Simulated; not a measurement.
# AlGaH₅N: reading failed and doubtful runs

Aim: try 3 inputs for AlGaH₅N as typed, read how each ends, and find what has to change.

Program: an electronic-structure code, Gaussian basis. Level of theory: the settings change from run to run. These are calculated values, not measurements.

### 1 The molecule

The geometry comes from an earlier relaxation with PBE0-D4 in a triple-zeta def2 set; it is a stationary point, not always the lowest conformer.

8 atoms, charge 0, spin multiplicity 1.

Atoms are counted from 1 here; the program's logs count them from 0.

Bond lengths: N1–Ga2 1.824 Å, N1–H4 1.007 Å, N1–H5 1.005 Å, Ga2–Al3 2.513 Å, Ga2–H6 1.578 Å, Al3–H7 1.594 Å, Al3–H8 1.594 Å. Angles: Ga2–N1–H4 123.3°, Ga2–N1–H5 125.2°, H4–N1–H5 111.5°, N1–Ga2–Al3 120.2°, N1–Ga2–H6 111.8°, Al3–Ga2–H6 128.1°, Ga2–Al3–H7 121.7°, Ga2–Al3–H8 121.7°, H7–Al3–H8 116.6°.

### 2 Try 1

File in.yaml:

```yaml
crystal:
  periodic: [false, false, false]
  atoms:
    - {symbol: N, position_ang: [-3.436669, 0.181972, 0.501175]}
    - {symbol: Ga, position_ang: [-0.306183, 1.530232, -0.010633]}
    - {symbol: Al, position_ang: [3.470310, -1.312651, -0.464901]}
    - {symbol: H, position_ang: [-5.008021, 1.236562, 0.695895]}
    - {symbol: H, position_ang: [-3.822523, -1.674308, 0.625135]}
    - {symbol: H, position_ang: [-0.388046, 4.508817, -0.107296]}
    - {symbol: H, position_ang: [5.123798, -2.137268, 1.912918]}
    - {symbol: H, position_ang: [4.367333, -2.333375, -3.152294]}
basis:
  gaussian: {orbitals: def2-TZVPD, point_charges: [{charge: 2.00, position_ang: [6.315, 0.025, -0.014]}]}
hamiltonian: {xc: {name: B3LYP}, dispersion: d3bjatm}
```

Command:

```bash
dft run in.yaml --threads 2 --pin off --events-out ev --progress --plain --max-ram 4352MiB
```

Output:

```text
Functional definition: B3LYP
  name "B3LYP"
  cite "Stephens, Devlin, Chabalowski & Frisch, J. Phys. Chem. 98, 11623 (1994) doi:10.1021/j100096a001"
  cite "Becke, Phys. Rev. A 38, 3098 (1988) doi:10.1103/PhysRevA.38.3098"
  cite "Lee, Yang & Parr, Phys. Rev. B 37, 785 (1988) doi:10.1103/PhysRevB.37.785"
  cite "Vosko, Wilk & Nusair, Can. J. Phys. 58, 1200 (1980) doi:10.1139/p80-159"
  parameter a0 = 0.2
  parameter ax = 0.72
  parameter ac = 0.81
  exchange = (1 - a0 - ax)*slater_x + ax*b88_x + a0*exact_x
  correlation = (1 - ac)*vwn_rpa_c + ac*lyp_c
1133 factors; their error is unknown
mean field evaluation 1: about -60514.6760 eV, gradient 3.8e1 eV
mean field evaluation 2: about -60312.7768 eV, gradient 1.4e2 eV
mean field evaluation 4: about -60507.3386 eV, gradient 5.2e1 eV
mean field evaluation 8: about -60536.4966 eV, gradient 1.2e1 eV
mean field evaluation 16: about -60537.6905 eV, gradient 1.7e-5 eV
mean field evaluation 32: about -60537.0735 eV, gradient 1.0e-4 eV
a density is far from that of the atoms, so the factors are made again for it
1288 factors; integrals over basis functions are off by at most 1.5e-3 eV
mean field -60537.69010097 eV, -2224.7190772905 hartree, gradient 1.5e-5 eV, S^2 0.000000; 0 other end points of the search recorded, 0 dependent functions left out
reference -60537.69058024 eV, -2224.7190949032 hartree; 28, 28 occupied and 151, 151 virtual orbitals, 1288 factors
Total energy: -60537.92752020 eV, -2224.7278022863 hartree
```

It took 22 s on 2 threads of Arm Neoverse V1, shared host; peak memory 0.52 GiB.

What is wrong: It ended without an error, which proves nothing about the input. The coordinates are in bohr but typed as ångström. The shortest distance is 1.90 Å (N1–H5), against 1.01 Å in the relaxed molecule. Its energy is no property of the relaxed molecule. To mend it, take the coordinates from the file in ångström, and remove the point charge.

### 3 Try 2

File in.yaml:

```yaml
crystal:
  periodic: [false, false, false]
  atoms:
    - {symbol: N, position_ang: [-1.818606, 0.096295, 0.265210]}
    - {symbol: Ga, position_ang: [-0.162025, 0.809764, -0.005627]}
    - {symbol: Al, position_ang: [1.836408, -0.694625, -0.246015]}
    - {symbol: H, position_ang: [-2.650129, 0.654360, 0.368251]}
    - {symbol: H, position_ang: [-2.022791, -0.886005, 0.330807]}
    - {symbol: H, position_ang: [-0.205345, 2.385962, -0.056778]}
    - {symbol: H, position_ang: [2.711396, -1.130993, 1.012272]}
    - {symbol: H, position_ang: [2.311092, -1.234768, -1.668121]}
basis:
  gaussian: {orbitals: cc-pVTZ, final_grid: {core_spheres: 1, valence_spheres: 1, degree: 1}}
hamiltonian: {xc: {name: PBE}}
output: {forces: true}
```

Launched as before.

Output (excerpt; [...] marks lines left out):

```text
Functional definition: PBE
  name "PBE"
  cite "Perdew, Burke & Ernzerhof, Phys. Rev. Lett. 77, 3865 (1996) doi:10.1103/PhysRevLett.77.3865"
  parent pbe
[...]
1111 factors; their error is unknown
[...]
a density is far from that of the atoms, so the factors are made again for it
1679 factors; integrals over basis functions are off by at most 1.5e-4 eV
[...]
mean field -60718.53860192 eV, -2231.3651371168 hartree, gradient 3.9e-6 eV, S^2 0.000000; 11 other end points of the search recorded, 0 dependent functions left out
[...]
reference -60718.53871687 eV, -2231.3651413414 hartree; 28, 28 occupied and 149, 149 virtual orbitals, 1679 factors
Total energy: -60718.53871687 eV, -2231.3651413414 hartree
Atom 0 at    -1.818606     0.096295     0.265210 Å, force  -150.648748   -69.021082    24.972319 eV/Å
Atom 1 at    -0.162025     0.809764    -0.005627 Å, force   -23.502537    70.107197    -0.154206 eV/Å
Atom 2 at     1.836408    -0.694625    -0.246015 Å, force    61.469385   -35.319227    -8.230324 eV/Å
Atom 3 at    -2.650129     0.654360     0.368251 Å, force    82.555506    21.701423   -12.981635 eV/Å
Atom 4 at    -2.022791    -0.886005     0.330807 Å, force    50.489298    33.665288    -8.515432 eV/Å
Atom 5 at    -0.205345     2.385962    -0.056778 Å, force   -10.839582   -17.583109     2.910513 eV/Å
Atom 6 at     2.711396    -1.130993     1.012272 Å, force    -2.442970    -1.010766    17.405490 eV/Å
Atom 7 at     2.311092    -1.234768    -1.668121 Å, force    -7.080352    -2.539724   -15.406726 eV/Å
Dipole moment:     0.131935     0.703182    -0.045108 e Å
```

Wall time 74 s (2 threads of Arm Neoverse V1, shared host); peak memory 0.46 GiB.

What is wrong: It ended without an error, which proves nothing about the input. The integration grid is far too coarse. Its energy carries the error of the grid. Fix: drop final_grid and take the default grid.

### 4 Try 3

File in.yaml:

```yaml
crystal:
  periodic: [false, false, false]
  atoms:
    - {symbol: N, position_ang: [-1.818606, 0.096295, 0.265210]}
    - {symbol: Ga, position_ang: [-0.162025, 0.809764, -0.005627]}
    - {symbol: Al, position_ang: [1.836408, -0.694625, -0.246015]}
    - {symbol: H, position_ang: [-2.650129, 0.654360, 0.368251]}
    - {symbol: H, position_ang: [-2.022791, -0.886005, 0.330807]}
    - {symbol: H, position_ang: [-0.205345, 2.385962, -0.056778]}
    - {symbol: H, position_ang: [2.711396, -1.130993, 1.012272]}
    - {symbol: H, position_ang: [2.311092, -1.234768, -1.668121]}
basis:
  gaussian: {orbitals: aug-cc-pVTZ, final_grid: {core_spheres: 1, valence_spheres: 1, degree: 3}}
total_charge: 1
magnetization: {spin_polarized: true, initial_magnetization: 1}
hamiltonian: {xc: {name: r2SCAN}}
accuracy: high
```

Launched as before.

Output:

```text
Functional definition: r2SCAN
  name "r2SCAN"
  cite "Furness, Kaplan, Ning, Perdew & Sun, J. Phys. Chem. Lett. 11, 8208 (2020) doi:10.1021/acs.jpclett.0c02405"
  cite "Furness, Kaplan, Ning, Perdew & Sun, J. Phys. Chem. Lett. 11, 9248 (2020) doi:10.1021/acs.jpclett.0c03077"
  parent r2scan
  parameter k0 = 0.174
  parameter k1 = 0.065
  parameter a1 = 4.9479
  exchange = r2scan_x(k0 = k0, k1 = k1, a1 = a1)
  correlation = r2scan_c
4114 factors; integrals over basis functions are off by at most 4.1e-9 eV
mean field evaluation 1: about -60517.3869 eV, gradient 7.2e1 eV
mean field evaluation 2: about -60333.6822 eV, gradient 1.3e2 eV
mean field evaluation 4: about -60531.4049 eV, gradient 2.7e1 eV
mean field evaluation 8: about -60536.9655 eV, gradient 8.5e0 eV
mean field evaluation 16: about -60654.6272 eV, gradient 5.2e1 eV
mean field evaluation 32: about -60920.8218 eV, gradient 7.2e-1 eV
Error: SIGTERM received: run cancelled behind 60 evaluations of the mean field
```

Run time: 91 s. Hardware: 2 threads of Arm Neoverse V1, shared host.

What is wrong: The clock ran out, after 60 evaluations of the mean field. What it printed up to there is unfinished. In the input, basis.gaussian.final_grid.core_spheres is 1; basis.gaussian.final_grid.valence_spheres is 1; basis.gaussian.final_grid.degree is 3. Too few grid points: energies shift and lose rotational invariance. What to do: restore the default grid. The input also asks for charge 1 and multiplicity 2, not those of the species named; set them back first.

### 5 How the tries ended

```csv
try,level,ended,cause,time
1,B3LYP/def2-TZVPD,converged,the coordinates are in bohr but typed as ångström,22 s
2,PBE/cc-pVTZ,converged,the integration grid is far too coarse,74 s
3,r2SCAN/aug-cc-pVTZ,timeout,the time limit,91 s
```

2 converged, 1 timeout. The dangerous case is the input that converges on a wrong geometry, charge, spin, basis or grid: often only a look at the input shows it.
